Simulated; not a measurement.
# NaAsF6: one candidate structure, part 2 of 2

Aim: relax NaAsF6 from this start, structure listed in a database for this formula (R-3, No. 148), and see where it ends.

DFT PBE, scalar-relativistic, plane waves, PAW. The steps go on from the part before.

## (4) Full relaxation

input.yaml reads:

```yaml
crystal:
  lattice:
    - [2.6941852482, 1.5554885783, 4.8297274739]
    - [-2.6941852482, 1.5554885783, 4.8297274739]
    - [0.0, -3.1109771566, 4.8297274739]
  atoms:
    - { symbol: Na, position: [0.5, 0.5, 0.5] }
    - { symbol: As, position: [0.0, 0.0, 0.0] }
    - { symbol: F, position: [0.2104320987, 0.9002478811, 0.677982348] }
    - { symbol: F, position: [0.9002478811, 0.677982348, 0.2104320987] }
    - { symbol: F, position: [0.677982348, 0.2104320987, 0.9002478811] }
    - { symbol: F, position: [0.7895679013, 0.0997521189, 0.322017652] }
    - { symbol: F, position: [0.0997521189, 0.322017652, 0.7895679013] }
    - { symbol: F, position: [0.322017652, 0.7895679013, 0.0997521189] }
basis:
  ecutwfc: 420
kpoints:
  mp_grid: { grid: [6, 6, 6] }
hamiltonian:
  xc: pbe
scf:
  occupations: { method: gaussian, width: 0.02 }
output:
  forces: true
  stress: true
  eigenvalues: true
relax:
  adjacent_minimum: "off"
  f_tol: 0.01
  max_steps: 80
  cell: { stress_tol: 0.05 }
```

On the command line:

```bash
> dft run input.yaml --threads 1 --pin off --max-ram 2560MiB --backend cpu --events-out ev --progress --plain --runs-dir out
```

Output:

```text
Warning: RAYON_NUM_THREADS=1 ignored (pool sized by the plan → 1); use --threads N
Engine: dft, aarch64-unknown-linux-gnu
Pseudopotentials: kind: paw
Pseudopotential: Na, paw, valence charge 9, recommended cutoff 420 eV (normal), Na.paw
Pseudopotential: As, paw, valence charge 15, recommended cutoff 420 eV (normal), As.paw
Pseudopotential: F, paw, valence charge 7, recommended cutoff 420 eV (normal), F.paw
Functional definition: PBE
  parameter kappa = 0.804
  parameter beta = 0.06672455060314922
  exchange = pbe_x(kappa = kappa, mu = beta*pi^2/3)
  correlation = pbe_c(beta = beta)
Crystal: 8 atoms, lattice volume = 121.442 Å³
Basis set: ecut = 420 eV, 2363 PW (Γ), exchange–correlation on 80×80×80 points (8 copies of the dense FFT grid, shifted against one another)
Bands: 41, of which v1, the nominal top of the filled ones, is band 33 counted from 1 (32 counted from 0)
Symmetry: 6 space group operations
Space group: R-3 (ITA 148), of the structure as read, at distance tolerance 5.0e-5 Å
k-points: 40 of 216
Non-local potential: Na, projectors of the file, l = 0: 3, l = 1: 2, l = 2: 1
Non-local potential: As, projectors of the file, l = 0: 2, l = 1: 2, l = 2: 3, l = 3: 1
Non-local potential: F, projectors of the file, l = 0: 2, l = 1: 2, l = 2: 1
PAW form: soft (Blöchl's): semilocal exchange-correlation on the pseudo side does not see the compensation charge
PAW one-centre angular grid: Na, 110 points (default); XC on 64 Gauss nodes
PAW one-centre angular grid: As, 590 points (default); XC on 64 Gauss nodes
PAW one-centre angular grid: F, 110 points (default); XC on 64 Gauss nodes
Initial density: superposition of atomic densities (neutral atoms: chi_scale 0, normalization atom), corrected by the library's trained network
Initial wavefunctions: pseudopotential atomic-orbital guess
Functional: x = pbe(κ = 0.804, μ = 0.2195149727645171), c = pbe(β = 0.06672455060314922)
SCF iter   1: F=—  HF=-11195.075566 eV  |F-HF|=—  |Δ(HF+E_count)|=         —  Δρ=1.14e-3  dr2=6.58e-4  ethr=1.77e-3  ⟨swp⟩=5.8  Hψ=6665  notcnv=0
preconditioner: auto → Resta (q_TF=auto, 2.465 Å⁻¹)  ε∞=2.6  [insulator: Δε(μ)=5.296 eV  Ē_g=19.493 eV  σ=0.020 eV  W_gap=1.00  n_scr=26 (ndim 8)  ℏωp=24.8 eV  f_vac=0.334  D(μ)=0.00/eV (n_scr^D=0)  ε∞_Penn≈2.6]
SCF iter   2: F=—  HF=-11195.076973 eV  |F-HF|=—  |Δ(HF+E_count)|=   1.41e-3  Δρ=5.56e-4  dr2=1.45e-4  ethr=9.98e-7  ⟨swp⟩=2.0  Hψ=3502  notcnv=0  defer=98
SCF iter   3: F=—  HF=-11195.077249 eV  |F-HF|=—  |Δ(HF+E_count)|=   2.76e-4  Δρ=2.55e-4  dr2=4.26e-5  ethr=2.19e-7  ⟨swp⟩=2.0  Hψ=2621  notcnv=0  defer=98
SCF iter   4: F=—  HF=-11195.077332 eV  |F-HF|=—  |Δ(HF+E_count)|=   8.24e-5  Δρ=3.96e-5  dr2=2.78e-6  ethr=6.45e-8  ⟨swp⟩=2.0  Hψ=2408  notcnv=0  defer=98
SCF iter   5: F=—  HF=-11195.077332 eV  |F-HF|=—  |Δ(HF+E_count)|=   9.41e-7  Δρ=1.71e-5  dr2=3.21e-7  ethr=4.21e-9  ⟨swp⟩=2.5  Hψ=2550  notcnv=0  defer=98
SCF iter   6: F=-11195.077333 eV  HF=-11195.077333 eV  |F-HF|=1.50e-8  |Δ(HF+E_count)|=   1.56e-7  Δρ=4.30e-6  dr2=1.65e-8  ethr=1.52e-10  ⟨swp⟩=9.0  Hψ=6993  notcnv=0
SCF 1 converged in 6 iterations: F = -11195.077333 eV  dr2 = 1.65e-8
relax step   1: F+E_penalty+E_count = -11195.07733259 eV  Δ(F+E_penalty+E_count) = +0.000e0 eV  max|allowed force component| = 1.330e-2 eV/Å  Δτ_max = 0.0000 Å  P = +0.157 GPa  Ω = 121.442 Å³  (6 SCF iters, dr2 threshold 1.00e-7 eV, accepted)
Crystal: 8 atoms, lattice volume = 122.248 Å³
Basis set: ecut = 420 eV, 2375 PW (Γ), exchange–correlation on 80×80×80 points (8 copies of the dense FFT grid, shifted against one another)
Initial density: handed on by an earlier stage of this run
Initial wavefunctions: those handed on with the density
iter 1 solved again at ethr=1.60e-6 eV; its pass at ethr=3.10e-3 eV (dr2=1.06e-3 eV) is discarded
SCF iter   1: F=—  HF=-11195.075746 eV  |F-HF|=—  |Δ(HF+E_count)|=         —  Δρ=2.33e-3  dr2=1.03e-3  ethr=1.60e-6  ⟨swp⟩=2.9  Hψ=7455  notcnv=0
preconditioner: auto → Resta (q_TF=auto, 2.462 Å⁻¹)  ε∞=2.6  [insulator: Δε(μ)=5.294 eV  Ē_g=19.470 eV  σ=0.020 eV  W_gap=1.00  n_scr=26 (ndim 8)  ℏωp=24.7 eV  f_vac=0.340  D(μ)=0.00/eV (n_scr^D=0)  ε∞_Penn≈2.6]
SCF iter   2: F=—  HF=-11195.075746 eV  |F-HF|=—  |Δ(HF+E_count)|=   4.61e-7  Δρ=1.13e-3  dr2=2.51e-4  ethr=1.55e-6  ⟨swp⟩=2.0  Hψ=2560  notcnv=0
SCF iter   3: F=—  HF=-11195.075786 eV  |F-HF|=—  |Δ(HF+E_count)|=   4.04e-5  Δρ=1.92e-4  dr2=2.51e-5  ethr=3.80e-7  ⟨swp⟩=3.0  Hψ=2999  notcnv=0
SCF iter   4: F=—  HF=-11195.075765 eV  |F-HF|=—  |Δ(HF+E_count)|=   2.06e-5  Δρ=4.58e-5  dr2=2.86e-6  ethr=3.80e-8  ⟨swp⟩=2.0  Hψ=2920  notcnv=0
SCF iter   5: F=—  HF=-11195.075765 eV  |F-HF|=—  |Δ(HF+E_count)|=   6.78e-7  Δρ=1.31e-5  dr2=2.23e-7  ethr=4.34e-9  ⟨swp⟩=3.0  Hψ=3087  notcnv=0
SCF iter   6: F=-11195.075765 eV  HF=-11195.075765 eV  |F-HF|=5.55e-9  |Δ(HF+E_count)|=   3.55e-8  Δρ=3.34e-6  dr2=1.39e-8  ethr=1.98e-10  ⟨swp⟩=4.9  Hψ=5486  notcnv=0
SCF 2 converged in 6 iterations: F = -11195.075765 eV  dr2 = 1.39e-8
relax step   2: F+E_penalty+E_count = -11195.07576471 eV  Δ(F+E_penalty+E_count) = +1.568e-3 eV  max|allowed force component| = 9.183e-3 eV/Å  Δτ_max = 0.0103 Å  P = +0.045 GPa  Ω = 122.248 Å³  energy of the carried Pulay correction = -3.105e-3 eV  (6 SCF iters, dr2 threshold 1.31e-7 eV, accepted)
Crystal: 8 atoms, lattice volume = 123.348 Å³
Basis set: ecut = 420 eV, 2417 PW (Γ), exchange–correlation on 80×80×80 points (8 copies of the dense FFT grid, shifted against one another)
iter 1 solved again at ethr=4.20e-6 eV; its pass at ethr=3.10e-3 eV (dr2=2.77e-3 eV) is discarded
SCF iter   1: F=—  HF=-11195.072240 eV  |F-HF|=—  |Δ(HF+E_count)|=         —  Δρ=3.92e-3  dr2=2.78e-3  ethr=4.20e-6  ⟨swp⟩=2.6  Hψ=7423  notcnv=0
preconditioner: auto → Resta (q_TF=auto, 2.458 Å⁻¹)  ε∞=2.6  [insulator: Δε(μ)=5.298 eV  Ē_g=19.446 eV  σ=0.020 eV  W_gap=1.00  n_scr=26 (ndim 8)  ℏωp=24.6 eV  f_vac=0.345  D(μ)=0.00/eV (n_scr^D=0)  ε∞_Penn≈2.6]
SCF iter   2: F=—  HF=-11195.072340 eV  |F-HF|=—  |Δ(HF+E_count)|=   1.01e-4  Δρ=1.90e-3  dr2=6.59e-4  ethr=4.20e-6  ⟨swp⟩=2.0  Hψ=1680  notcnv=0
SCF iter   3: F=—  HF=-11195.072492 eV  |F-HF|=—  |Δ(HF+E_count)|=   1.52e-4  Δρ=2.96e-4  dr2=5.68e-5  ethr=9.99e-7  ⟨swp⟩=2.6  Hψ=2960  notcnv=0
SCF iter   4: F=—  HF=-11195.072460 eV  |F-HF|=—  |Δ(HF+E_count)|=   3.20e-5  Δρ=6.97e-5  dr2=6.13e-6  ethr=8.60e-8  ⟨swp⟩=2.0  Hψ=2920  notcnv=0
SCF iter   5: F=—  HF=-11195.072459 eV  |F-HF|=—  |Δ(HF+E_count)|=   1.12e-6  Δρ=2.10e-5  dr2=4.91e-7  ethr=9.28e-9  ⟨swp⟩=3.0  Hψ=3258  notcnv=0
SCF iter   6: F=—  HF=-11195.072459 eV  |F-HF|=—  |Δ(HF+E_count)|=   6.45e-8  Δρ=5.79e-6  dr2=4.54e-8  ethr=7.44e-10  ⟨swp⟩=2.0  Hψ=2240  notcnv=0
SCF iter   7: F=-11195.072459 eV  HF=-11195.072459 eV  |F-HF|=3.04e-10  |Δ(HF+E_count)|=   4.95e-9  Δρ=1.11e-6  dr2=1.37e-9  ethr=3.32e-11  ⟨swp⟩=4.5  Hψ=5510  notcnv=0
SCF 3 converged in 7 iterations: F = -11195.072459 eV  dr2 = 1.37e-9
relax step   3: F+E_penalty+E_count = -11195.07245925 eV  Δ(F+E_penalty+E_count) = +3.305e-3 eV  max|allowed force component| = 5.496e-3 eV/Å  Δτ_max = 0.0182 Å  P = -0.077 GPa  Ω = 123.348 Å³  energy of the carried Pulay correction = -7.310e-3 eV  (7 SCF iters, dr2 threshold 2.19e-8 eV, accepted)
[... from here on, the SCF cycles and remarks between the steps are left out ...]
relax step   4: F+E_penalty+E_count = -11195.07198411 eV  Δ(F+E_penalty+E_count) = +4.751e-4 eV  max|allowed force component| = 1.106e-1 eV/Å  Δτ_max = 0.0213 Å  P = +0.744 GPa  Ω = 122.859 Å³  energy of the carried Pulay correction = -5.447e-3 eV  (7 SCF iters, dr2 threshold 1.48e-8 eV, rejected (line search))
relax step   5: F+E_penalty+E_count = -11195.07256622 eV  Δ(F+E_penalty+E_count) = -1.070e-4 eV  max|allowed force component| = 4.476e-3 eV/Å  Δτ_max = 0.0092 Å  P = +0.017 GPa  Ω = 123.359 Å³  energy of the carried Pulay correction = -7.351e-3 eV  (9 SCF iters, accepted)
relax step   6: F+E_penalty+E_count = -11195.08179068 eV  Δ(F+E_penalty+E_count) = -9.224e-3 eV  max|allowed force component| = 4.830e-3 eV/Å  Δτ_max = 0.0000 Å  P = +0.163 GPa  Ω = 123.359 Å³  stress off target by 2.17e-1 GPa  SCF on the basis re-selected at this cell (its energy is not comparable with the rows above)  (6 SCF iters)
relax step   7: F+E_penalty+E_count = -11195.07860934 eV  Δ(F+E_penalty+E_count) = +3.181e-3 eV  max|allowed force component| = 1.415e-3 eV/Å  Δτ_max = 0.0218 Å  P = +0.017 GPa  Ω = 124.498 Å³  energy of the carried Pulay correction = -4.259e-3 eV  (6 SCF iters, dr2 threshold 1.18e-7 eV, accepted)
relax step   8: F+E_penalty+E_count = -11195.08325145 eV  Δ(F+E_penalty+E_count) = -4.642e-3 eV  max|allowed force component| = 1.702e-3 eV/Å  Δτ_max = 0.0000 Å  P = +0.096 GPa  Ω = 124.498 Å³  stress off target by 1.27e-1 GPa  SCF on the basis re-selected at this cell (its energy is not comparable with the rows above)  (6 SCF iters)
relax step   9: F+E_penalty+E_count = -11195.08048444 eV  Δ(F+E_penalty+E_count) = +2.767e-3 eV  max|allowed force component| = 1.916e-3 eV/Å  Δτ_max = 0.0164 Å  P = +0.021 GPa  Ω = 125.367 Å³  energy of the carried Pulay correction = -3.333e-3 eV  (6 SCF iters, dr2 threshold 4.05e-8 eV, accepted)
relax step  10: F+E_penalty+E_count = -11195.08402596 eV  Δ(F+E_penalty+E_count) = -3.542e-3 eV  max|allowed force component| = 1.806e-3 eV/Å  Δτ_max = 0.0000 Å  P = +0.050 GPa  Ω = 125.367 Å³  stress off target by 7.36e-2 GPa  SCF on the basis re-selected at this cell (its energy is not comparable with the rows above)  (6 SCF iters)
relax step  11: F+E_penalty+E_count = -11195.08138443 eV  Δ(F+E_penalty+E_count) = +2.642e-3 eV  max|allowed force component| = 1.852e-3 eV/Å  Δτ_max = 0.0139 Å  P = +0.004 GPa  Ω = 126.132 Å³  energy of the carried Pulay correction = -2.920e-3 eV  (7 SCF iters, dr2 threshold 1.36e-8 eV, accepted)
iter 1 solved again at ethr=1.11e-7 eV; its pass at ethr=3.10e-3 eV (dr2=7.30e-5 eV) is discarded
SCF iter   1: F=—  HF=-11195.083098 eV  |F-HF|=—  |Δ(HF+E_count)|=         —  Δρ=1.54e-4  dr2=1.51e-6  ethr=1.11e-7  ⟨swp⟩=3.0  Hψ=10976  notcnv=0
preconditioner: auto → Resta (q_TF=auto, 2.449 Å⁻¹)  ε∞=2.6  [insulator: Δε(μ)=5.270 eV  Ē_g=19.394 eV  σ=0.020 eV  W_gap=1.00  n_scr=26 (ndim 8)  ℏωp=24.3 eV  f_vac=0.354  D(μ)=0.00/eV (n_scr^D=0)  ε∞_Penn≈2.6]
SCF iter   2: F=—  HF=-11195.084028 eV  |F-HF|=—  |Δ(HF+E_count)|=   9.30e-4  Δρ=7.54e-5  dr2=3.52e-7  ethr=2.29e-9  ⟨swp⟩=2.0  Hψ=3004  notcnv=0
SCF iter   3: F=—  HF=-11195.084377 eV  |F-HF|=—  |Δ(HF+E_count)|=   3.49e-4  Δρ=2.04e-5  dr2=3.46e-8  ethr=5.34e-10  ⟨swp⟩=2.0  Hψ=2585  notcnv=0
SCF iter   4: F=—  HF=-11195.084402 eV  |F-HF|=—  |Δ(HF+E_count)|=   2.52e-5  Δρ=8.60e-7  dr2=2.81e-10  ethr=5.24e-11  ⟨swp⟩=2.0  Hψ=2920  notcnv=0
SCF iter   5: F=-11195.084402 eV  HF=-11195.084402 eV  |F-HF|=6.51e-10  |Δ(HF+E_count)|=   8.22e-9  Δρ=2.83e-7  dr2=4.83e-11  ethr=1.00e-12  ⟨swp⟩=4.1  Hψ=5783  notcnv=0
SCF 12 converged in 5 iterations: F = -11195.084402 eV  dr2 = 4.83e-11
relax step  12: F+E_penalty+E_count = -11195.08440207 eV  Δ(F+E_penalty+E_count) = -3.018e-3 eV  max|allowed force component| = 1.717e-3 eV/Å  Δτ_max = 0.0000 Å  P = +0.018 GPa  Ω = 126.132 Å³  stress off target by 3.14e-2 GPa  SCF on the basis re-selected at this cell (its energy is not comparable with the rows above)  (5 SCF iters)
basis re-selected at this cell: Δ(F+E_penalty+E_count) = -3.018e-3 eV, ΔP = +0.014 GPa vs the last step (what re-selecting the basis moved, of the pressure what is left beyond the Pulay correction that the steps carried, after the strain that the cell walked since its last selection, with what the two solves' SCF thresholds leave and, on support functions, any second-order correction that the steps lacked; it is no measure of the basis error at this ecutwfc). This SCF's stress stands 3.14e-2 GPa from its target on what of the cell is left free (relax.cell.stress_tol is 5.00e-2 GPa) and its largest allowed force component is 1.72e-3 eV/Å (relax.f_tol is 1.00e-2 eV/Å): within both
SCF converged after 5 iterations
Free energy (F): -11195.084402 eV
Harris-Foulkes:  -11195.084402 eV  (|F-HF|=6.51e-10)
Internal energy: -11195.084402 eV  (E = F + TS)
E sigma→0 (E₀):  -11195.084402 eV
Fermi energy:    1.074484 eV
--- Per-component energies (eV) ---
  E_band       = -975.478987
  E_kinetic    = 1461.269601
  E_local      = -8767.329548  (includes V_loc(G=0)·N_el)
  E_nonlocal   = -106.544139
  E_hartree    = 3697.887839
  E_xc         = -593.017829
  E_vxc        = -738.461733  (∫ρ·V_xc dr)
  E_paw        = -3311.334143  (= ΣΔE_a)
  E_vpaw       = -220.201597  (= ΣTr[D̂ρ^β])
  E_aug_tail   = 0.012426  (compensation charges beyond the density's cutoff)
  E_ewald      = -3576.028610
  E_smearing   = -0.000000  (= −TS)
  E_closure    = -0.000000  (closes the sum)
  Σ components = -11195.084402   (vs F -11195.084402, Δ=0.00e0)
--- Forces (eV/Å), atoms counted from 1 ---
  atom   1  Na     0.00000000     0.00000000     0.00000000
  atom   2  As     0.00000000     0.00000000    -0.00000000
  atom   3  F     -0.00093448    -0.00144266    -0.00034767
  atom   4  F     -0.00078214     0.00153062    -0.00034767
  atom   5  F      0.00171662    -0.00008795    -0.00034767
  atom   6  F      0.00093448     0.00144266     0.00034767
  atom   7  F      0.00078214    -0.00153062     0.00034767
  atom   8  F     -0.00171662     0.00008795     0.00034767
  max |Σ_I F_I| component: 6.51e-19 eV/Å
--- Stress (GPa, compression-positive) ---
        0.031437       0.000000       0.000000
       -0.000000       0.031437       0.000000
        0.000000       0.000000      -0.008490
  P = ⅓ Tr σ = 0.0181 GPa (0.181 kbar)
--- Band table (eV; the first three rows and the last of 40) ---
  k-point 0: bands = ["-48.3535", "-36.5468", "-36.5468", "-36.4104", "-36.4104", "-36.4089", "-23.5694", "-22.1260", "-22.1177", "-22.1177", "-21.3645", "-21.3645", "-20.2410", "-20.2410", "-20.2349", "-9.8777", "-5.9123", "-5.9123", "-5.8451", "-3.7162", "-3.6492", "-3.6492", "-3.2875", "-3.2875", "-2.3610", "-2.2591", "-2.2591", "-2.1992", "-2.1323", "-2.1323", "-1.6986", "-1.5607", "-1.5607", "3.7096", "8.1708", "9.9139", "10.1697", "10.1697", "11.9349", "13.1768", "13.5523"]
  k-point 1: bands = ["-48.3535", "-36.5468", "-36.5468", "-36.4104", "-36.4104", "-36.4089", "-23.5631", "-22.1250", "-22.1169", "-22.1109", "-21.3809", "-21.3777", "-20.2456", "-20.2335", "-20.2282", "-9.8472", "-5.9332", "-5.8880", "-5.8389", "-3.6716", "-3.6485", "-3.5985", "-3.3118", "-3.3011", "-2.3742", "-2.3422", "-2.2817", "-2.2295", "-2.1812", "-2.1436", "-1.6726", "-1.5663", "-1.5621", "3.8873", "8.1560", "10.0227", "10.0627", "10.2881", "11.6176", "13.1373", "13.1403"]
  k-point 2: bands = ["-48.3535", "-36.5468", "-36.5468", "-36.4104", "-36.4104", "-36.4089", "-23.5501", "-22.1363", "-22.1035", "-22.0944", "-21.4141", "-21.4043", "-20.2556", "-20.2190", "-20.2142", "-9.7847", "-5.9846", "-5.8465", "-5.8059", "-3.6777", "-3.5838", "-3.4799", "-3.3471", "-3.2872", "-2.5994", "-2.4340", "-2.3347", "-2.2864", "-2.1831", "-2.1467", "-1.6320", "-1.5825", "-1.5672", "4.2471", "8.1912", "9.7636", "10.2975", "10.3068", "11.3514", "12.7342", "12.8076"]
  k-point 39: bands = ["-48.3535", "-36.5468", "-36.5468", "-36.4104", "-36.4104", "-36.4089", "-23.5486", "-22.1443", "-22.0889", "-22.0889", "-21.4214", "-21.4214", "-20.2560", "-20.2124", "-20.2124", "-9.7405", "-5.9358", "-5.8348", "-5.8348", "-3.5970", "-3.5970", "-3.5576", "-3.2539", "-3.2539", "-2.6963", "-2.4448", "-2.4448", "-2.3745", "-2.1608", "-2.1608", "-1.6636", "-1.5982", "-1.5982", "4.4529", "8.0414", "9.5930", "10.5349", "10.5349", "11.5529", "12.6001", "12.9376"]
--- Relaxed structure (8 steps of the walk, 7 accepted, 4 SCFs on fresh bases) ---
  F+E_penalty+E_count = -11195.08440207 eV   max|allowed force component| = 1.717e-3 eV/Å   (the final SCF, on the basis selected at the relaxed cell)
  cell:  # Å, volume = 126.1319 Å³
    - [2.7638082432584525, 1.595685433233774, 4.766705897239071]
    - [-2.7638082432584525, 1.595685433233774, 4.766705897239071]
    - [-1.0622722214801901e-19, -3.1913708664675484, 4.766705897239071]
  atoms:
    - { symbol: Na, position: [0.5000000000000001, 0.5000000000000001, 0.5] }
    - { symbol: As, position: [6.066249690504859e-20, 4.0541345747975787e-20, -1.2365235922760475e-19] }
    - { symbol: F, position: [0.20932869924000203, 0.883173366717376, 0.6937007750098807] }
    - { symbol: F, position: [0.883173366717376, 0.6937007750098807, 0.20932869924000203] }
    - { symbol: F, position: [0.6937007750098807, 0.20932869924000203, 0.883173366717376] }
    - { symbol: F, position: [0.790671300759998, 0.1168266332826241, 0.30629922499011936] }
    - { symbol: F, position: [0.11682663328262405, 0.3062992249901194, 0.7906713007599979] }
    - { symbol: F, position: [0.3062992249901194, 0.7906713007599981, 0.11682663328262399] }
```

Wall time 4.1 min (1 thread of Arm Neoverse N1, shared host); peak memory 0.47 GiB.

Step by step:

```csv
step,E - E(step 1) (eV/cell),largest force component (eV/Å),pressure (GPa),volume (Å³)
1,0.0000,0.0133,0.16,121.44
2,0.0016,0.0092,0.05,122.25
3,0.0049,0.0055,-0.08,123.35
4,0.0053,0.1106,0.74,122.86
5,0.0048,0.0045,0.02,123.36
6,-0.0045,0.0048,0.16,123.36
7,-0.0013,0.0014,0.02,124.50
8,-0.0059,0.0017,0.10,124.50
9,-0.0032,0.0019,0.02,125.37
10,-0.0067,0.0018,0.05,125.37
11,-0.0041,0.0019,0.00,126.13
12,-0.0071,0.0017,0.02,126.13
```

Step 1 is the start. Steps 6, 8, 10, 12 each repeat the geometry before them on a plane-wave basis chosen anew, so the energy can jump there without any move. Step 4 was tried and not accepted. The walk judges its steps with a correction for the finite basis (Pulay term) that this column leaves out, so accepted steps can climb here and lower ones be refused.

Lengths and angles in the start's conventional setting:

|  | before | after | change |
| --- | --- | --- | --- |
| a (Å) | 5.388 | 5.528 | +2.6 % |
| b (Å) | 5.388 | 5.528 | +2.6 % |
| c (Å) | 14.489 | 14.300 | -1.3 % |
| volume (Å³/atom) | 15.18 | 15.77 | +3.9 % |
| shortest distance (Å) | 1.766 | 1.766 | 0.0 % |
| space group (0.01 Å) | R-3 | R-3 | same |

Forces and stress were held to the start's 6 operations: a distortion of lower symmetry was not tested.

## (5) Results

What follows sums up all 2 parts. Changes of volume or cell count from the first structure of part 1.

Formation energies count from the elements, computed with the same settings in runs not shown here.

```
                          quantity                                                                        value
               cell (conventional)  a = 5.528 Å, b = 5.528 Å, c = 14.300 Å, α = 90.00°, β = 90.00°, γ = 120.00°
                       space group                                                                R-3 (No. 148)
                            volume                                                                15.77 Å³/atom
                   gap on the mesh                                                                      5.27 eV
formation energy from the elements                                                               -2.371 eV/atom
```

The space group stayed R-3, and from the first guess the volume went from 13.24 to 15.77 Å³/atom. With -2.37 eV/atom it lies under the elements, which doesn't yet make it stable against other compounds of them.

The gaps are Kohn-Sham values of a semilocal functional, not quasiparticle or optical gaps. Such gaps usually fall short of the measured ones.
